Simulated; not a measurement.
**BaTiO3: As on a Ba site**

What does As on a Ba site do to the electrons of BaTiO3? The defect is relaxed in a supercell and its densities are compared with the perfect crystal's.

Program: an electronic-structure code. Level of theory: DFT PBE, scalar-relativistic, plane waves, PAW. These are calculated values, not measurements.

### Step 1. The starting structure

Symmetry: Amm2, No. 38, orthorhombic system. Conventional cell: a = 3.986 Å, b = 5.674 Å, c = 5.690 Å, α = 90.00°, β = 90.00°, γ = 90.00°. Ba (site symmetry mm2) is surrounded by 12 O at 2.77 to 2.92 Å. Around Ti (site symmetry mm2) lie 6 O at 1.93 to 2.09 Å. Around O (site symmetry mm2) lie 2 Ti at 2.00 Å and 4 Ba at 2.77 to 2.92 Å. O (site symmetry m) has 2 Ti at 1.93 to 2.09 Å as nearest neighbours.

Coordinates:

```xyz
40
Lattice="7.9710 0.0000 0.0000 0.0000 5.6738 5.6903 0.0000 -5.6738 5.6903" Properties=species:S:1:pos:R:3 pbc="T T T"
Ba    0.0000    0.0000    0.0000
Ba    0.0000   -2.8369    2.8451
Ba    0.0000    2.8369    2.8451
Ba    0.0000    0.0000    5.6903
Ba    3.9855    0.0000    0.0000
Ba    3.9855   -2.8369    2.8451
Ba    3.9855    2.8369    2.8451
Ba    3.9855    0.0000    5.6903
Ti    1.9928    0.0000    2.9157
Ti    1.9928   -2.8369    5.7609
Ti    1.9928    2.8369    5.7609
Ti    1.9928    0.0000    8.6060
Ti    5.9783    0.0000    2.9157
Ti    5.9783   -2.8369    5.7609
Ti    5.9783    2.8369    5.7609
Ti    5.9783    0.0000    8.6060
O     0.0000    0.0000    2.7735
O     0.0000   -2.8369    5.6186
O     0.0000    2.8369    5.6186
O     0.0000    0.0000    8.4638
O     3.9855    0.0000    2.7735
O     3.9855   -2.8369    5.6186
O     3.9855    2.8369    5.6186
O     3.9855    0.0000    8.4638
O     1.9928   -1.3804    4.2594
O     1.9928   -4.2173    7.1046
O     1.9928    1.4565    7.1046
O     1.9928   -1.3804    9.9497
O     5.9783   -1.3804    4.2594
O     5.9783   -4.2173    7.1046
O     5.9783    1.4565    7.1046
O     5.9783   -1.3804    9.9497
O     1.9928    1.3804    4.2594
O     1.9928   -1.4565    7.1046
O     1.9928    4.2173    7.1046
O     1.9928    1.3804    9.9497
O     5.9783    1.3804    4.2594
O     5.9783   -1.4565    7.1046
O     5.9783    4.2173    7.1046
O     5.9783    1.3804    9.9497
```

The runs take a perfect supercell of 40 atoms; the defect goes to fractional position (0.000, 0.000, 0.000).

### Step 2. The perfect supercell

input.yaml

```yaml
crystal:
  lattice:
    - [7.971, 0.0, 0.0]
    - [0.0, 5.6738, 5.6903]
    - [0.0, -5.6738, 5.6903]
  atoms:
    - { symbol: Ba, position: [0.0, 0.0, 0.0] }
    - { symbol: Ba, position: [0.0, 0.0, 0.5] }
    - { symbol: Ba, position: [0.0, 0.5, 0.0] }
    - { symbol: Ba, position: [0.0, 0.5, 0.5] }
    - { symbol: Ba, position: [0.5, 0.0, 0.0] }
    - { symbol: Ba, position: [0.5, 0.0, 0.5] }
    - { symbol: Ba, position: [0.5, 0.5, 0.0] }
    - { symbol: Ba, position: [0.5, 0.5, 0.5] }
    - { symbol: Ti, position: [0.25, 0.2562, 0.2562] }
    - { symbol: Ti, position: [0.25, 0.2562, 0.7562] }
    - { symbol: Ti, position: [0.25, 0.7562, 0.2562] }
    - { symbol: Ti, position: [0.25, 0.7562, 0.7562] }
    - { symbol: Ti, position: [0.75, 0.2562, 0.2562] }
    - { symbol: Ti, position: [0.75, 0.2562, 0.7562] }
    - { symbol: Ti, position: [0.75, 0.7562, 0.2562] }
    - { symbol: Ti, position: [0.75, 0.7562, 0.7562] }
    - { symbol: O, position: [0.0, 0.2437, 0.2437] }
    - { symbol: O, position: [0.0, 0.2437, 0.7437] }
    - { symbol: O, position: [0.0, 0.7437, 0.2437] }
    - { symbol: O, position: [0.0, 0.7437, 0.7437] }
    - { symbol: O, position: [0.5, 0.2437, 0.2437] }
    - { symbol: O, position: [0.5, 0.2437, 0.7437] }
    - { symbol: O, position: [0.5, 0.7437, 0.2437] }
    - { symbol: O, position: [0.5, 0.7437, 0.7437] }
    - { symbol: O, position: [0.25, 0.25262, 0.49592] }
    - { symbol: O, position: [0.25, 0.25262, 0.99592] }
    - { symbol: O, position: [0.25, 0.75262, 0.49592] }
    - { symbol: O, position: [0.25, 0.75262, 0.99592] }
    - { symbol: O, position: [0.75, 0.25262, 0.49592] }
    - { symbol: O, position: [0.75, 0.25262, 0.99592] }
    - { symbol: O, position: [0.75, 0.75262, 0.49592] }
    - { symbol: O, position: [0.75, 0.75262, 0.99592] }
    - { symbol: O, position: [0.25, 0.49592, 0.25262] }
    - { symbol: O, position: [0.25, 0.49592, 0.75262] }
    - { symbol: O, position: [0.25, 0.99592, 0.25262] }
    - { symbol: O, position: [0.25, 0.99592, 0.75262] }
    - { symbol: O, position: [0.75, 0.49592, 0.25262] }
    - { symbol: O, position: [0.75, 0.49592, 0.75262] }
    - { symbol: O, position: [0.75, 0.99592, 0.25262] }
    - { symbol: O, position: [0.75, 0.99592, 0.75262] }
basis:
  ecutwfc: 420
  fft_grid_basis: typed
kpoints:
  mp_grid: { grid: [2, 2, 2] }
hamiltonian:
  xc: pbe
  pseudopotentials: { kind: paw }
scf:
  occupations: { method: gaussian, width: 0.05 }
output:
  forces: true
  stress: false
  eigenvalues: true
  bader: false
  write_density: true
  volumetric_format: npy
```

The run is started by

```bash
$ dft run input.yaml --threads 4 --pin off --max-ram 10240MiB --backend cpu --events-out ev --progress --plain --runs-dir out
```

Log, shortened:

```text
Warning: RAYON_NUM_THREADS=4 ignored (pool sized by the plan → 4); use --threads N
[...]
Pseudopotentials: kind: paw
Pseudopotential: Ba, paw, valence charge 10, recommended cutoff 420 eV (normal), Ba.paw
Pseudopotential: Ti, paw, valence charge 12, recommended cutoff 420 eV (normal), Ti.paw
Pseudopotential: O, paw, valence charge 6, recommended cutoff 420 eV (normal), O.paw
Functional definition: PBE
[...]
Crystal: 40 atoms, lattice volume = 514.697 Å³
Basis set: ecut = 420 eV, 10019 PW (Γ), exchange–correlation on 108×108×108 points (8 copies of the dense FFT grid, shifted against one another)
Bands: 200, of which v1, the nominal top of the filled ones, is band 160 counted from 1 (159 counted from 0)
[...]
SCF iter   6: F=-81276.462021 eV  HF=-81276.462021 eV  |F-HF|=3.79e-8  |Δ(HF+E_count)|=   7.06e-7  Δρ=6.69e-6  dr2=8.39e-8  ethr=3.13e-11  ⟨swp⟩=7.8  Hψ=5587  notcnv=0
[...]
SCF converged after 6 iterations
Free energy (F): -81276.462021 eV
[...]
E sigma→0 (E₀):  -81276.462021 eV
Fermi energy:    11.209549 eV
[...]
--- Forces (eV/Å), atoms counted from 1 ---
  atom   1  Ba     0.00000000    -0.00000000     0.15875075
  atom   2  Ba     0.00000000    -0.00000000     0.15875075
  atom   3  Ba     0.00000000    -0.00000000     0.15875075
  atom   4  Ba     0.00000000    -0.00000000     0.15875075
  atom   5  Ba     0.00000000    -0.00000000     0.15875075
  atom   6  Ba     0.00000000    -0.00000000     0.15875075
  atom   7  Ba     0.00000000    -0.00000000     0.15875075
  atom   8  Ba     0.00000000    -0.00000000     0.15875075
[...]
--- Band table (eV; the first three rows and the last of 6) ---
[...]
```

Wall time 10 s (4 threads of Arm Neoverse V1, shared host); peak memory 2.5 GiB.

### Step 3. Relaxing the defect cell

Atoms within 3.2 Å of the site are nudged at random by about 0.03 Å and given small starting moments, so that symmetry and spin can break.

input.yaml

```yaml
crystal:
  lattice:
    - [7.971, 0.0, 0.0]
    - [0.0, 5.6738, 5.6903]
    - [0.0, -5.6738, 5.6903]
  atoms:
    - { symbol: As, position: [0.0047203343, -0.0062723315, 0.005019943], spin: 0.5 }
    - { symbol: Ba, position: [0.0, 0.0, 0.5] }
    - { symbol: Ba, position: [0.0, 0.5, 0.0] }
    - { symbol: Ba, position: [0.0, 0.5, 0.5] }
    - { symbol: Ba, position: [0.5, 0.0, 0.0] }
    - { symbol: Ba, position: [0.5, 0.0, 0.5] }
    - { symbol: Ba, position: [0.5, 0.5, 0.0] }
    - { symbol: Ba, position: [0.5, 0.5, 0.5] }
    - { symbol: Ti, position: [0.25, 0.2562, 0.2562] }
    - { symbol: Ti, position: [0.25, 0.2562, 0.7562] }
    - { symbol: Ti, position: [0.25, 0.7562, 0.2562] }
    - { symbol: Ti, position: [0.25, 0.7562, 0.7562] }
    - { symbol: Ti, position: [0.75, 0.2562, 0.2562] }
    - { symbol: Ti, position: [0.75, 0.2562, 0.7562] }
    - { symbol: Ti, position: [0.75, 0.7562, 0.2562] }
    - { symbol: Ti, position: [0.75, 0.7562, 0.7562] }
    - { symbol: O, position: [0.0020310977, 0.2532283593, 0.237460689], spin: 0.5 }
    - { symbol: O, position: [0.0052940697, 0.2444305855, 0.7390457507], spin: 0.5 }
    - { symbol: O, position: [-0.0003024968, 0.7447737346, 0.2411079638], spin: 0.5 }
    - { symbol: O, position: [0.003275128, 0.7436427037, 0.7405286103] }
    - { symbol: O, position: [0.5, 0.2437, 0.2437] }
    - { symbol: O, position: [0.5, 0.2437, 0.7437] }
    - { symbol: O, position: [0.5, 0.7437, 0.2437] }
    - { symbol: O, position: [0.5, 0.7437, 0.7437] }
    - { symbol: O, position: [0.25, 0.25262, 0.49592] }
    - { symbol: O, position: [0.2512219991, 0.2536107902, 0.9967227074], spin: 0.5 }
    - { symbol: O, position: [0.25, 0.75262, 0.49592] }
    - { symbol: O, position: [0.2441446003, 0.7465269373, 0.9936272774], spin: 0.5 }
    - { symbol: O, position: [0.75, 0.25262, 0.49592] }
    - { symbol: O, position: [0.750981766, 0.247387354, 0.9983209453], spin: 0.5 }
    - { symbol: O, position: [0.75, 0.75262, 0.49592] }
    - { symbol: O, position: [0.7488107694, 0.7522154933, 0.9897402315], spin: 0.5 }
    - { symbol: O, position: [0.25, 0.49592, 0.25262] }
    - { symbol: O, position: [0.25, 0.49592, 0.75262] }
    - { symbol: O, position: [0.2554280862, 0.9945358554, 0.2463666664], spin: 0.5 }
    - { symbol: O, position: [0.2545320017, 1.0014002682, 0.7514675171], spin: 0.5 }
    - { symbol: O, position: [0.75, 0.49592, 0.25262] }
    - { symbol: O, position: [0.75, 0.49592, 0.75262] }
    - { symbol: O, position: [0.7474347906, 1.0000620039, 0.254050202], spin: 0.5 }
    - { symbol: O, position: [0.7439936383, 0.9973360267, 0.7483159274], spin: 0.5 }
magnetization:
  spin_polarized: true
basis:
  ecutwfc: 420
  fft_grid_basis: typed
kpoints:
  mp_grid: { grid: [2, 2, 2] }
hamiltonian:
  xc: pbe
  pseudopotentials: { kind: paw }
scf:
  occupations: { method: gaussian, width: 0.05 }
output:
  forces: true
  stress: false
  eigenvalues: false
  bader: false
  write_density: false
  volumetric_format: npy
  populations: true
relax:
  adjacent_minimum: "off"
  max_steps: 30
  f_tol: 0.05
```

The run is started by

```bash
$ dft run input.yaml --threads 4 --pin off --max-ram 10240MiB --backend cpu --events-out ev --progress --plain --runs-dir out
```

Log:

```text
settings of this run that can trade accuracy for cost: output.eigenvalues: false. Do not mix this run's numbers with those of runs without the same settings; the input reference describes each key
Warning: RAYON_NUM_THREADS=4 ignored (pool sized by the plan → 4); use --threads N
Engine: dft, aarch64-unknown-linux-gnu
[... 1 set-up line as earlier in the session ...]
Pseudopotential: As, paw, valence charge 15, recommended cutoff 420 eV (normal), As.paw
[... 4 set-up lines as earlier in the session ...]
  parameter kappa = 0.804
  parameter beta = 0.06672455060314922
  exchange = pbe_x(kappa = kappa, mu = beta*pi^2/3)
  correlation = pbe_c(beta = beta)
Crystal: 40 atoms, lattice volume = 514.697 Å³
Basis set: ecut = 420 eV, 10019 PW (Γ), exchange–correlation on 108×108×108 points (8 copies of the dense FFT grid, shifted against one another)
Bands: 206, of which v1, the nominal top of the filled ones, is band 163 counted from 1 (162 counted from 0)
Symmetry: 1 space group operations
Space group: P1 (ITA 1), of the structure as read, at distance tolerance 8.0e-5 Å
Magnetic group: BNS 1.1 (UNI 1), of the structure as read, at distance tolerance 8.0e-5 Å
k-points: 8
Non-local potential: As, projectors of the file, l = 0: 2, l = 1: 2, l = 2: 3, l = 3: 1
Non-local potential: Ba, projectors of the file, l = 0: 3, l = 1: 2, l = 2: 2, l = 3: 2
Non-local potential: Ti, projectors of the file, l = 0: 3, l = 1: 2, l = 2: 3, l = 3: 1
Non-local potential: O, projectors of the file, l = 0: 2, l = 1: 2, l = 2: 1
PAW form: soft (Blöchl's): semilocal exchange-correlation on the pseudo side does not see the compensation charge
PAW one-centre angular grid: As, 590 points (default); XC on 64 Gauss nodes
PAW one-centre angular grid: Ba, 194 points (default); XC on 64 Gauss nodes
PAW one-centre angular grid: Ti, 590 points (default); XC on 64 Gauss nodes
PAW one-centre angular grid: O, 110 points (default); XC on 64 Gauss nodes
Initial density: superposition of atomic densities (chi_scale 0.1, normalization cell, long waves kept (reshape's long-wave potential 0.17 eV rms))
Starting moments: Σ|m| = 6 μB on 12 of 40 sites
Initial wavefunctions: pseudopotential atomic-orbital guess
Functional: x = pbe(κ = 0.804, μ = 0.2195149727645171), c = pbe(β = 0.06672455060314922)
SCF iter   1: F=—  HF=-80171.283995 eV  |F-HF|=—  |Δ(HF+E_count)|=         —  Δρ=4.59e-2 (↑4.59e-2 ↓2.56e-2)  dr2=5.50e1  dr2_m=1.31e0  M=0.196 μB ∫|m|=2.177 μB  β_m=0.30  ethr=3.10e-3  ⟨swp⟩=6.0  Hψ=14287  notcnv=0  defer=58
Mixer restart at iter 1: flushing history
preconditioner: auto → Kerker (q_TF=auto, 2.527 Å⁻¹)  [metal: Δε(μ)=0.024 eV  Ē_g=11.072 eV  σ=0.050 eV  W_gap=0.26  n_scr=146 (ndim 8)  ℏωp=25.2 eV  f_vac=0.000  D(μ)=8.97/eV (n_scr^D=56)]
spin=Collinear: Kerker preconditioning applied to the charge; magnetization (m = ρ↑ − ρ↓) channel mixes plain (no charge-response kernel on spin).
SCF iter   2: F=—  HF=-80167.596469 eV  |F-HF|=—  |Δ(HF+E_count)|=    3.69e0  Δρ=2.75e-2 (↑2.75e-2 ↓1.91e-2)  dr2=3.23e1  dr2_m=8.19e-1  M=0.063 μB ∫|m|=1.643 μB  β_m=0.53  ethr=3.10e-3  ⟨swp⟩=2.0  Hψ=4652  notcnv=0  defer=495
SCF iter   3: F=—  HF=-80175.418417 eV  |F-HF|=—  |Δ(HF+E_count)|=    7.82e0  Δρ=1.33e-2 (↑1.13e-2 ↓1.33e-2)  dr2=1.32e1  dr2_m=1.11e-1  M=-0.201 μB ∫|m|=0.869 μB  β_m=0.75  ethr=3.10e-3  ⟨swp⟩=3.9  Hψ=5318  notcnv=0  defer=505
SCF iter   4: F=—  HF=-80173.055907 eV  |F-HF|=—  |Δ(HF+E_count)|=    2.36e0  Δρ=1.31e-2 (↑1.11e-2 ↓1.31e-2)  dr2=4.66e0  dr2_m=1.31e-2  M=-0.351 μB ∫|m|=0.432 μB  β_m=0.68  ethr=3.10e-3  ⟨swp⟩=4.1  Hψ=6402  notcnv=0  defer=569
SCF iter   5: F=—  HF=-80172.800464 eV  |F-HF|=—  |Δ(HF+E_count)|=   2.55e-1  Δρ=6.93e-3 (↑5.17e-3 ↓6.93e-3)  dr2=7.73e-1  dr2_m=1.66e-2  M=-0.261 μB ∫|m|=0.368 μB  β_m=0.70  ethr=1.43e-3  ⟨swp⟩=3.4  Hψ=7286  notcnv=0  defer=528
[... 106 lines left out ...]
    - { symbol: Ba, position: [0.5002749417583212, 0.5002622714726996, 0.5119653269442634] }
    - { symbol: Ti, position: [0.2559736216839132, 0.257135312125852, 0.2565106030054582] }
    - { symbol: Ti, position: [0.2458105351273737, 0.252519188608575, 0.7656354198781627] }
    - { symbol: Ti, position: [0.255822768596536, 0.7436602954109287, 0.2568414846659802] }
    - { symbol: Ti, position: [0.2470660217000394, 0.7602307414817635, 0.7652050704661237] }
    - { symbol: Ti, position: [0.7445618667302424, 0.2571642204170499, 0.2564749068679183] }
    - { symbol: Ti, position: [0.7526017743362956, 0.2528140236490209, 0.7655606533138626] }
    - { symbol: Ti, position: [0.7446531587562312, 0.7436901295269318, 0.2567977377430153] }
    - { symbol: Ti, position: [0.7538783627155604, 0.7603764283024382, 0.7652422615203583] }
    - { symbol: O, position: [0.00034172270615753564, 0.22402135998130948, 0.2235307290099038] }
    - { symbol: O, position: [0.0008359269281728218, 0.25224375883006933, 0.7433203519597268] }
    - { symbol: O, position: [0.0002600807369967148, 0.7751728368707151, 0.22416586062784333] }
    - { symbol: O, position: [0.0002975222920343269, 0.7431545361262702, 0.742511401402634] }
    - { symbol: O, position: [0.5003689624143982, 0.24345799495246703, 0.24549616618711909] }
    - { symbol: O, position: [0.5011303299222974, 0.2469317529660285, 0.740700103182526] }
    - { symbol: O, position: [0.5002381569109504, 0.7568241483403594, 0.2454394358226536] }
    - { symbol: O, position: [0.5001552573104667, 0.7475044225746423, 0.7405981110927173] }
    - { symbol: O, position: [0.24657906539323426, 0.2452869030959343, 0.48371393127484863] }
    - { symbol: O, position: [0.2579283751017499, 0.25588928947208534, 0.991491761737841] }
    - { symbol: O, position: [0.24657010871573565, 0.7517474542047251, 0.48435775443084683] }
    - { symbol: O, position: [0.2574179890124858, 0.7419405558134476, 0.9906709192486717] }
    - { symbol: O, position: [0.7544653644493318, 0.2452836302009872, 0.4836538774111975] }
    - { symbol: O, position: [0.7429602095238969, 0.2559206324510128, 0.9915209336928423] }
    - { symbol: O, position: [0.7539455039715726, 0.7517320041369594, 0.484322576220804] }
    - { symbol: O, position: [0.7430332218864057, 0.7419197399281504, 0.9907006195303395] }
    - { symbol: O, position: [0.24396511594766257, 0.49962550874897127, 0.24591485850220873] }
    - { symbol: O, position: [0.25040881837356377, 0.4936555489556732, 0.7417426251226874] }
    - { symbol: O, position: [0.22257086551773164, 0.999435563942644, 0.22581598652529972] }
    - { symbol: O, position: [0.2553365938244971, 0.9957978318167988, 0.7433546623203493] }
    - { symbol: O, position: [0.7566493060377878, 0.49965288178933176, 0.24588333764263393] }
    - { symbol: O, position: [0.750509624623608, 0.4936796835281616, 0.741711244113705] }
    - { symbol: O, position: [0.7780112594983036, 0.9994431334922288, 0.22579265825586836] }
    - { symbol: O, position: [0.7455027035968825, 0.9956162784705732, 0.7434424330387245] }
--- Löwdin populations: 40 sites ---
  site symbol       q [e]    m [muB]
     0     As     13.8770    -0.0492
     1     Ba      8.2305    -0.0003
     2     Ba      8.2266    -0.0002
     3     Ba      8.2255    -0.0004
     4     Ba      8.2271    -0.0002
     5     Ba      8.2255    -0.0004
     6     Ba      8.2226    -0.0002
     7     Ba      8.2226    -0.0002
     8     Ti     10.8240    -0.2221
     9     Ti     10.8024    -0.0428
    10     Ti     10.8243    -0.2333
    11     Ti     10.8024    -0.0418
    12     Ti     10.8240    -0.2207
    13     Ti     10.8026    -0.0430
    14     Ti     10.8242    -0.2327
    15     Ti     10.8025    -0.0415
    16      O      6.8008     0.0051
    17      O      6.8538     0.0031
    18      O      6.8030     0.0054
    19      O      6.8623     0.0024
    20      O      6.8407     0.0191
    21      O      6.9272     0.0030
    22      O      6.8408     0.0204
    23      O      6.9282     0.0026
    24      O      6.8545     0.0093
    25      O      6.7992     0.0040
    26      O      6.8534     0.0097
    27      O      6.8050     0.0038
    28      O      6.8547     0.0092
    29      O      6.7986     0.0040
    30      O      6.8534     0.0096
    31      O      6.8052     0.0038
    32      O      6.8461     0.0197
    33      O      6.9258     0.0023
    34      O      6.8092     0.0043
    35      O      6.8534     0.0024
    36      O      6.8461     0.0196
    37      O      6.9247     0.0023
    38      O      6.8090     0.0043
    39      O      6.8524     0.0024
  spilling = 0.008273 (of n_electrons = 325.000000)
settings of this run that can trade accuracy for cost: output.eigenvalues: false. Do not mix this run's numbers with those of runs without the same settings; the input reference describes each key
```

Wall time 14 min (4 threads of Arm Neoverse V1, shared host); peak memory 3.3 GiB.

```csv
step,energy from step 1 (eV),largest force component (eV/Å)
1,0.000,0.702
2,-0.092,1.084
3,-0.507,0.916
4,-1.018,1.407
5,-1.629,1.924
6,-2.151,1.829
7,-2.688,0.690
8,-2.786,0.408
9,-2.841,0.198
10,-2.858,0.071
11,-2.861,0.017
```

[end of part 1 of 4]
